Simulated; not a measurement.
# CoC2S2N2: a relaxation, part 2 of 3

The task, for CoC2S2N2: find the bulk's equilibrium cell.

DFT PBE+D3(BJ), scalar-relativistic, plane waves, PAW. Earlier steps stand in the parts before.

## (4) Full relaxation

input.yaml reads:

```yaml
crystal:
  lattice:
    - [5.1210461242, -1.8212744019, -0.0116217865]
    - [5.1210461242, 1.8212744019, -0.0116217865]
    - [-1.642027359, 0.0, 5.7308775532]
  atoms:
    - { symbol: Co, position: [0.0, 0.0, 0.0], spin: 0.83 }
    - { symbol: C, position: [0.7672310023, 0.7672310023, 0.2094479516] }
    - { symbol: C, position: [0.2327689977, 0.2327689977, 0.7905520484] }
    - { symbol: S, position: [0.617470021, 0.617470021, 0.2624067631] }
    - { symbol: S, position: [0.382529979, 0.382529979, 0.7375932369] }
    - { symbol: "N", position: [0.8701319444, 0.8701319444, 0.1587107952] }
    - { symbol: "N", position: [0.1298680556, 0.1298680556, 0.8412892048] }
basis:
  ecutwfc: 420
kpoints:
  mp_grid: { grid: [10, 10, 6] }
hamiltonian:
  xc: pbe
  dispersion: d3bj
scf:
  occupations: { method: gaussian, width: 0.1 }
output:
  forces: true
  stress: true
  eigenvalues: true
  populations: true
magnetization:
  spin_polarized: true
relax:
  adjacent_minimum: "off"
  f_tol: 0.005
  max_steps: 80
  cell: { stress_tol: 0.05 }
```

Output:

```text
Warning: RAYON_NUM_THREADS=1 ignored (pool sized by the plan → 1); use --threads N
Engine: dft, x86_64-unknown-linux-gnu
Pseudopotentials: kind: paw
Pseudopotential: Co, paw, valence charge 17, recommended cutoff 420 eV (normal), Co.paw
Pseudopotential: C, paw, valence charge 4, recommended cutoff 420 eV (normal), C.paw
Pseudopotential: S, paw, valence charge 6, recommended cutoff 420 eV (normal), S.paw
Pseudopotential: N, paw, valence charge 5, recommended cutoff 420 eV (normal), N.paw
Functional definition: PBE
  parameter kappa = 0.804
  parameter beta = 0.06672455060314922
  exchange = pbe_x(kappa = kappa, mu = beta*pi^2/3)
  correlation = pbe_c(beta = beta)
Crystal: 7 atoms, lattice volume = 106.832 Å³
Basis set: ecut = 420 eV, 2063 PW (Γ), exchange–correlation on 80×80×80 points (8 copies of the dense FFT grid, shifted against one another)
Bands: 31, of which v1, the nominal top of the filled ones, is band 24 counted from 1 (23 counted from 0)
Symmetry: 4 space group operations
Space group: C2/m (ITA 12), of the structure as read, at distance tolerance 4.7e-5 Å
Magnetic group: BNS 12.58 (UNI 65), of the structure as read, at distance tolerance 4.7e-5 Å
k-points: 172 of 600
Non-local potential: Co, projectors of the file, l = 0: 3, l = 1: 2, l = 2: 3, l = 3: 1
Non-local potential: C, projectors of the file, l = 0: 2, l = 1: 2, l = 2: 1
Non-local potential: S, projectors of the file, l = 0: 2, l = 1: 2, l = 2: 2
Non-local potential: N, projectors of the file, l = 0: 2, l = 1: 2, l = 2: 1
PAW form: soft (Blöchl's): semilocal exchange-correlation on the pseudo side does not see the compensation charge
PAW one-centre angular grid: Co, 590 points (default); XC on 64 Gauss nodes
PAW one-centre angular grid: C, 110 points (default); XC on 64 Gauss nodes
PAW one-centre angular grid: S, 110 points (default); XC on 64 Gauss nodes
PAW one-centre angular grid: N, 110 points (default); XC on 64 Gauss nodes
Initial density: superposition of atomic densities (chi_scale 0.1, normalization cell, long waves kept (reshape's long-wave potential 0.16 eV rms))
Starting moments: Σ|m| = 0.83 μB on 1 of 7 sites
Initial wavefunctions: pseudopotential atomic-orbital guess
Functional: x = pbe(κ = 0.804, μ = 0.2195149727645171), c = pbe(β = 0.06672455060314922)
SCF iter   1: F=—  HF=-8200.314539 eV  |F-HF|=—  |Δ(HF+E_count)|=         —  Δρ=8.17e-2 (↑8.17e-2 ↓7.82e-2)  dr2=2.76e1  dr2_m=7.19e-2  M=0.994 μB ∫|m|=1.010 μB  β_m=0.30  ethr=3.10e-3  ⟨swp⟩=5.6  Hψ=48595  notcnv=0  defer=173
Mixer restart at iter 1: flushing history
preconditioner: auto → Kerker (q_TF=auto, 2.379 Å⁻¹)  [metal: Δε(μ)=0.003 eV  Ē_g=10.732 eV  σ=0.100 eV  W_gap=0.02  n_scr=24 (ndim 8)  ℏωp=22.4 eV  f_vac=0.039  D(μ)=2.59/eV (n_scr^D=16)]
spin=Collinear: Kerker preconditioning applied to the charge; magnetization (m = ρ↑ − ρ↓) channel mixes plain (no charge-response kernel on spin).
SCF iter   2: F=—  HF=-8201.117644 eV  |F-HF|=—  |Δ(HF+E_count)|=   8.03e-1  Δρ=3.63e-2 (↑3.63e-2 ↓3.51e-2)  dr2=6.39e0  dr2_m=1.02e-1  M=1.000 μB ∫|m|=1.034 μB  β_m=0.37  ethr=3.10e-3  ⟨swp⟩=3.3  Hψ=25164  notcnv=0  defer=710
SCF iter   3: F=—  HF=-8200.559820 eV  |F-HF|=—  |Δ(HF+E_count)|=   5.58e-1  Δρ=2.12e-2 (↑2.12e-2 ↓2.08e-2)  dr2=3.01e0  dr2_m=3.47e-2  M=1.000 μB ∫|m|=1.058 μB  β_m=0.50  ethr=3.10e-3  ⟨swp⟩=3.1  Hψ=22017  notcnv=0  defer=718
SCF iter   4: F=—  HF=-8199.889988 eV  |F-HF|=—  |Δ(HF+E_count)|=   6.70e-1  Δρ=1.18e-2 (↑1.16e-2 ↓1.18e-2)  dr2=5.08e-1  dr2_m=6.48e-4  M=1.000 μB ∫|m|=1.095 μB  β_m=0.67  ethr=3.10e-3  ⟨swp⟩=3.0  Hψ=21247  notcnv=0  defer=712
SCF iter   5: F=—  HF=-8199.930727 eV  |F-HF|=—  |Δ(HF+E_count)|=   4.07e-2  Δρ=8.17e-3 (↑6.61e-3 ↓8.17e-3)  dr2=2.01e-1  dr2_m=1.27e-3  M=1.000 μB ∫|m|=1.107 μB  β_m=0.81  ethr=1.08e-3  ⟨swp⟩=2.1  Hψ=16553  notcnv=0  defer=723
SCF iter   6: F=—  HF=-8199.961868 eV  |F-HF|=—  |Δ(HF+E_count)|=         —  Δρ=2.41e-3 (↑1.83e-3 ↓2.41e-3)  dr2=2.08e-2  dr2_m=1.65e-3  M=1.000 μB ∫|m|=1.115 μB  β_m=0.81  ethr=4.28e-4  ⟨swp⟩=2.0  Hψ=20605  notcnv=0  defer=723
Mixer restart at iter 6: flushing history
SCF iter   7: F=—  HF=-8199.967280 eV  |F-HF|=—  |Δ(HF+E_count)|=   5.41e-3  Δρ=3.32e-3 (↑3.32e-3 ↓2.78e-3)  dr2=3.05e-2  dr2_m=8.37e-5  M=1.000 μB ∫|m|=1.114 μB  β_m=0.77  ethr=4.42e-5  ⟨swp⟩=2.8  Hψ=22086  notcnv=0  defer=717
SCF iter   8: F=—  HF=-8199.967847 eV  |F-HF|=—  |Δ(HF+E_count)|=   5.67e-4  Δρ=1.58e-3 (↑1.31e-3 ↓1.58e-3)  dr2=8.52e-3  dr2_m=3.52e-5  M=1.000 μB ∫|m|=1.115 μB  β_m=0.70  ethr=4.42e-5  ⟨swp⟩=2.0  Hψ=20461  notcnv=0  defer=717
SCF iter   9: F=—  HF=-8199.967851 eV  |F-HF|=—  |Δ(HF+E_count)|=   3.37e-6  Δρ=6.33e-4 (↑6.33e-4 ↓6.23e-4)  dr2=3.80e-3  dr2_m=1.30e-5  M=1.000 μB ∫|m|=1.114 μB  β_m=0.70  ethr=1.81e-5  ⟨swp⟩=2.4  Hψ=17354  notcnv=0  defer=713
SCF iter  10: F=—  HF=-8199.968162 eV  |F-HF|=—  |Δ(HF+E_count)|=   3.12e-4  Δρ=5.60e-4 (↑4.52e-4 ↓5.60e-4)  dr2=1.36e-3  dr2_m=6.49e-6  M=1.000 μB ∫|m|=1.114 μB  β_m=0.80  ethr=8.08e-6  ⟨swp⟩=2.4  Hψ=17473  notcnv=0  defer=715
SCF iter  11: F=—  HF=-8199.968511 eV  |F-HF|=—  |Δ(HF+E_count)|=   3.49e-4  Δρ=5.59e-4 (↑4.86e-4 ↓5.59e-4)  dr2=9.09e-4  dr2_m=2.18e-6  M=1.000 μB ∫|m|=1.114 μB  β_m=0.90  ethr=2.90e-6  ⟨swp⟩=2.2  Hψ=16047  notcnv=0  defer=715
SCF iter  12: F=—  HF=-8199.968492 eV  |F-HF|=—  |Δ(HF+E_count)|=   1.95e-5  Δρ=4.06e-5 (↑3.76e-5 ↓4.06e-5)  dr2=1.87e-5  dr2_m=6.97e-8  M=1.000 μB ∫|m|=1.114 μB  β_m=0.95  ethr=1.93e-6  ⟨swp⟩=2.6  Hψ=16456  notcnv=0  defer=715
SCF iter  13: F=—  HF=-8199.968460 eV  |F-HF|=—  |Δ(HF+E_count)|=   3.20e-5  Δρ=2.98e-5 (↑2.55e-5 ↓2.98e-5)  dr2=6.71e-6  dr2_m=2.19e-8  M=1.000 μB ∫|m|=1.114 μB  β_m=0.97  ethr=3.98e-8  ⟨swp⟩=2.2  Hψ=16885  notcnv=0  defer=715
SCF iter  14: F=—  HF=-8199.968461 eV  |F-HF|=—  |Δ(HF+E_count)|=   1.95e-6  Δρ=2.72e-5 (↑1.97e-5 ↓2.72e-5)  dr2=2.02e-6  dr2_m=2.14e-8  M=1.000 μB ∫|m|=1.114 μB  β_m=0.99  ethr=1.43e-8  ⟨swp⟩=2.0  Hψ=15379  notcnv=0  defer=715
SCF iter  15: F=—  HF=-8199.968462 eV  |F-HF|=—  |Δ(HF+E_count)|=   1.65e-7  Δρ=8.16e-6 (↑6.20e-6 ↓8.16e-6)  dr2=2.05e-7  dr2_m=1.21e-9  M=1.000 μB ∫|m|=1.114 μB  β_m=0.99  ethr=4.30e-9  ⟨swp⟩=2.0  Hψ=11973  notcnv=0  defer=715
SCF iter  16: F=—  HF=-8199.968462 eV  |F-HF|=—  |Δ(HF+E_count)|=   2.22e-8  Δρ=1.86e-6 (↑1.49e-6 ↓1.86e-6)  dr2=1.14e-8  dr2_m=6.17e-11  M=1.000 μB ∫|m|=1.114 μB  β_m=1.00  ethr=4.35e-10  ⟨swp⟩=2.3  Hψ=16316  notcnv=0  defer=715
SCF iter  17: F=-8199.968462 eV  HF=-8199.968462 eV  |F-HF|=5.91e-10  |Δ(HF+E_count)|=   4.65e-9  Δρ=3.50e-7 (↑3.30e-7 ↓3.50e-7)  dr2=7.58e-10  dr2_m=5.08e-12  M=1.000 μB ∫|m|=1.114 μB  ethr=2.43e-11  ⟨swp⟩=8.7  Hψ=43708  notcnv=0
WARN: dispersion: an atom stands within reach of a switch of its C6 between two reference coordination numbers of its element: through that C6 alone, e_disp changes by 0.025 eV or more while the distances to its neighbours run over a stretch of 0.05 Å that contains this geometry (sites counted from 0 in the run's list of atoms or, in a supercell that it derives, in that cell's: here a list of 7) — site 0 (Co): coordination number 5.297 (about 5.02 to 5.57 with every neighbour 0.05 Å farther or nearer), switch near 5.352 between the references 2.926 (weight 0.89) and 7.779 (weight 0.11), e_disp changing by some 0.05 eV. This is how the published method behaves, and the energy and the forces stay consistent. Where you compare this geometry's total energy with another's, compare their components.e_disp too, and, where the geometries are yours to choose, keep both on one side of the switch, which a site's coordination number tells: a relaxation that ends in reach of it can search the other side under relax.adjacent_minimum: search, except where no move that the cell, the constraints and the symmetry allow carries the atom there
SCF 1 converged in 17 iterations: F = -8199.968462 eV  dr2 = 7.58e-10
relax step   1: F+E_penalty+E_count = -8199.96846166 eV  Δ(F+E_penalty+E_count) = +0.000e0 eV  max|allowed force component| = 4.940e-2 eV/Å  Δτ_max = 0.0000 Å  P = -0.053 GPa  Ω = 106.832 Å³  (17 SCF iters, dr2 threshold 1.00e-7 eV, accepted)
[... from here on, the SCF cycles and remarks between the steps are left out ...]
relax step   2: F+E_penalty+E_count = -8199.97009843 eV  Δ(F+E_penalty+E_count) = -1.637e-3 eV  max|allowed force component| = 9.672e-2 eV/Å  Δτ_max = 0.0161 Å  P = -0.330 GPa  Ω = 106.036 Å³  energy of the carried Pulay correction = +1.534e-3 eV  (10 SCF iters, dr2 threshold 1.53e-7 eV, accepted)
relax step   3: F+E_penalty+E_count = -8199.97013926 eV  Δ(F+E_penalty+E_count) = -4.083e-5 eV  max|allowed force component| = 3.662e-2 eV/Å  Δτ_max = 0.0057 Å  P = -0.045 GPa  Ω = 106.244 Å³  energy of the carried Pulay correction = +1.133e-3 eV  (7 SCF iters, dr2 threshold 5.85e-7 eV, accepted)
relax step   4: F+E_penalty+E_count = -8199.97040763 eV  Δ(F+E_penalty+E_count) = -2.684e-4 eV  max|allowed force component| = 2.558e-2 eV/Å  Δτ_max = 0.0023 Å  P = -0.083 GPa  Ω = 106.173 Å³  energy of the carried Pulay correction = +1.269e-3 eV  (7 SCF iters, dr2 threshold 8.38e-8 eV, accepted)
relax step   5: F+E_penalty+E_count = -8199.97061727 eV  Δ(F+E_penalty+E_count) = -2.096e-4 eV  max|allowed force component| = 1.628e-2 eV/Å  Δτ_max = 0.0019 Å  P = +0.014 GPa  Ω = 106.161 Å³  energy of the carried Pulay correction = +1.293e-3 eV  (8 SCF iters, dr2 threshold 6.51e-8 eV, accepted)
relax step   6: F+E_penalty+E_count = -8199.97060519 eV  Δ(F+E_penalty+E_count) = +1.209e-5 eV  max|allowed force component| = 1.922e-2 eV/Å  Δτ_max = 0.0033 Å  P = -0.020 GPa  Ω = 106.235 Å³  energy of the carried Pulay correction = +1.150e-3 eV  (8 SCF iters, dr2 threshold 1.66e-8 eV, accepted)
relax step   7: F+E_penalty+E_count = -8199.97063045 eV  Δ(F+E_penalty+E_count) = -2.526e-5 eV  max|allowed force component| = 5.048e-3 eV/Å  Δτ_max = 0.0005 Å  P = -0.000 GPa  Ω = 106.225 Å³  energy of the carried Pulay correction = +1.170e-3 eV  (5 SCF iters, dr2 threshold 2.31e-8 eV, accepted)
relax step   8: F+E_penalty+E_count = -8199.97062316 eV  Δ(F+E_penalty+E_count) = +7.283e-6 eV  max|allowed force component| = 6.469e-4 eV/Å  Δτ_max = 0.0001 Å  P = -0.000 GPa  Ω = 106.229 Å³  energy of the carried Pulay correction = +1.162e-3 eV  (5 SCF iters, dr2 threshold 1.59e-9 eV, accepted)
relax step   9: F+E_penalty+E_count = -8199.96943696 eV  Δ(F+E_penalty+E_count) = +1.186e-3 eV  max|allowed force component| = 8.014e-4 eV/Å  Δτ_max = 0.0000 Å  P = -0.016 GPa  Ω = 106.229 Å³  stress off target by 4.76e-2 GPa  SCF on the basis re-selected at this cell (its energy is not comparable with the rows above)  (9 SCF iters)
basis re-selected at this cell: Δ(F+E_penalty+E_count) = +1.186e-3 eV, ΔP = -0.016 GPa vs the last step (what re-selecting the basis moved, of the pressure what is left beyond the Pulay correction that the steps carried, after the strain that the cell walked since its last selection, with what the two solves' SCF thresholds leave and, on support functions, any second-order correction that the steps lacked; it is no measure of the basis error at this ecutwfc). This SCF's stress stands 4.76e-2 GPa from its target on what of the cell is left free (relax.cell.stress_tol is 5.00e-2 GPa) and its largest allowed force component is 8.01e-4 eV/Å (relax.f_tol is 5.00e-3 eV/Å): within both
SCF converged after 9 iterations
Magnetization: 1.0000 μB (24.0000 up, 23.0000 down)
Absolute magnetization: 1.1119 μB (∫|ρ↑−ρ↓|, with the PAW one-centre terms)
Spin contamination: 0.0129 ħ² per cell (⟨S²⟩ above its minimum at these occupations)
Per-site moments (μB) at R_I (Å): [(0.7551142004198829, 0.756019794947229), (-0.005424319155125031, 0.4842172759356766), (-0.005424319155125028, 0.48421727593567704), (0.024195096883085583, 0.6805560365855675), (0.024195096883085552, 0.6805560365855674), (0.012987317222404723, 0.4842172759356766), (0.012987317222404725, 0.48421727593567704)]
Free energy (F): -8199.969437 eV
Harris-Foulkes:  -8199.969437 eV  (|F-HF|=3.64e-12)
Internal energy: -8199.967703 eV  (E = F + TS)
E sigma→0 (E₀):  -8199.968570 eV
Entropy (-TS):   -0.001734 eV (-0.248 meV/atom)
Fermi energy:    5.692192 eV
--- Per-component energies (eV) ---
  E_band       = -552.944537
  E_kinetic    = 1098.466034
  E_local      = -6416.470966  (includes V_loc(G=0)·N_el)
  E_nonlocal   = 664.561256
  E_hartree    = 2646.258647
  E_xc         = -561.766475
  E_vxc        = -641.169587  (∫ρ·V_xc dr)
  E_paw        = -3170.019999  (= ΣΔE_a)
  E_vpaw       = -550.848934  (= ΣTr[D̂ρ^β])
  E_aug_tail   = 0.000309  (compensation charges beyond the density's cutoff)
  E_ewald      = -2459.624959
  E_disp       = -1.371550  (pairwise vdW)
  E_smearing   = -0.001734  (= −TS)
  E_closure    = -0.000000  (closes the sum)
  Σ components = -8199.969437   (vs F -8199.969437, Δ=0.00e0)
--- Forces (eV/Å), atoms counted from 1 ---
  atom   1  Co     0.00000000     0.00000000     0.00000000
  atom   2  C     -0.00034348    -0.00000000    -0.00014176
  atom   3  C      0.00034348     0.00000000     0.00014176
  atom   4  S     -0.00031503    -0.00000000     0.00004639
  atom   5  S      0.00031503     0.00000000    -0.00004639
  atom   6  N      0.00080139     0.00000000    -0.00019862
  atom   7  N     -0.00080139    -0.00000000     0.00019862
  max |Σ_I F_I| component: 1.08e-19 eV/Å
--- Stress (GPa, compression-positive) ---
       -0.047547      -0.000000       0.001470
       -0.000000       0.010354      -0.000000
        0.001470      -0.000000      -0.011885
  P = ⅓ Tr σ = -0.0164 GPa (-0.164 kbar)
--- Band table (eV; the first three rows and the last of 344) ---
  k-point 0 ↑: bands = ["-89.9689", "-53.5519", "-53.1159", "-53.1011", "-13.7207", "-13.1116", "-9.6342", "-9.5069", "-4.1171", "-3.1060", "-1.7175", "-0.8989", "-0.1468", "-0.1454", "1.0988", "1.1065", "1.9518", "2.1829", "2.8958", "3.2460", "3.9552", "3.9627", "4.2574", "5.5805", "6.2696", "8.4344", "8.5463", "9.5709", "9.8354", "10.3530", "10.6689"]
[... 3 lines left out ...]
--- Relaxed structure (8 steps of the walk, 8 accepted, 1 SCFs on fresh bases) ---
  F+E_penalty+E_count = -8199.96943696 eV   max|allowed force component| = 8.014e-4 eV/Å   (the final SCF, on the basis selected at the relaxed cell)
  cell:  # Å, volume = 106.2288 Å³
    - [5.1154804085488035, -1.821129517270846, -0.030350399790192925]
    - [5.1154804085488035, 1.821129517270846, -0.030350399790192925]
    - [-1.6612460524562238, 0.0, 5.7113036692250105]
  atoms:
    - { symbol: Co, position: [4.539701443333029e-21, 4.539701443333029e-21, 1.8412342772425337e-23] }
    - { symbol: C, position: [0.7682909771573008, 0.7682909771573008, 0.21150066587420965] }
    - { symbol: C, position: [0.23170902284269929, 0.23170902284269929, 0.7884993341257905] }
    - { symbol: S, position: [0.6184608341387889, 0.6184608341387889, 0.2641925167615399] }
    - { symbol: S, position: [0.3815391658612111, 0.3815391658612111, 0.7358074832384603] }
    - { symbol: N, position: [0.8703120495569858, 0.8703120495569858, 0.1582926687128612] }
    - { symbol: N, position: [0.1296879504430141, 0.1296879504430141, 0.8417073312871391] }
--- Löwdin populations: 7 sites ---
  site symbol       q [e]    m [muB]
     0     Co     16.2710     0.8067
     1      C      3.9677    -0.0146
     2      C      3.9677    -0.0146
     3      S      5.9312     0.0739
     4      S      5.9312     0.0739
     5      N      5.2548     0.0364
     6      N      5.2548     0.0364
  spilling = 0.008973 (of n_electrons = 47.000000)
```

Run time: 14 min. Hardware: 1 thread of an x86-64 CPU, shared host; peak memory 1.1 GiB.

The steps of the relaxation:

```
step  energy from step 1 (eV/cell)  largest force component (eV/Å)  pressure (GPa)  volume (Å³)
   1                        0.0000                          0.0494           -0.05       106.83
   2                       -0.0016                          0.0967           -0.33       106.04
   3                       -0.0017                          0.0366           -0.04       106.24
   4                       -0.0019                          0.0256           -0.08       106.17
   5                       -0.0022                          0.0163            0.01       106.16
   6                       -0.0021                          0.0192           -0.02       106.23
   7                       -0.0022                          0.0050            0.00       106.22
   8                       -0.0022                          0.0006            0.00       106.23
   9                       -0.0010                          0.0008           -0.02       106.23
```

Step 1 is the start. Step 9 repeats the geometry before it on a plane-wave basis chosen anew for that cell, so its energy need not be comparable with the rows above.

Lengths and angles in the start's conventional setting:

|  | before | after | change |
| --- | --- | --- | --- |
| a (Å) | 10.242 | 10.231 | -0.1 % |
| b (Å) | 3.643 | 3.642 | 0.0 % |
| c (Å) | 5.961 | 5.948 | -0.2 % |
| β (°) | 106.12 | 106.56 | +0.4 % |
| volume (Å³/atom) | 15.26 | 15.18 | -0.6 % |
| shortest distance (Å) | 1.174 | 1.174 | 0.0 % |
| space group (0.01 Å) | C2/m | C2/m | same |

The run keeps the 4 symmetry operations of the start, so it could not have lowered the symmetry.

Per atom:

| atom | moment in the atom's sphere (μB) | Löwdin electrons |
| --- | --- | --- |
| Co1 | 0.76 | 16.27 |
| C2 | -0.01 | 3.97 |
| C3 | -0.01 | 3.97 |
| S4 | 0.02 | 5.93 |
| S5 | 0.02 | 5.93 |
| N6 | 0.01 | 5.25 |
| N7 | 0.01 | 5.25 |

The Löwdin counts miss 0.42 of the 47 electrons, which the atomic orbitals do not span, so they are no charges.

(Continued in part 3 of 3.)
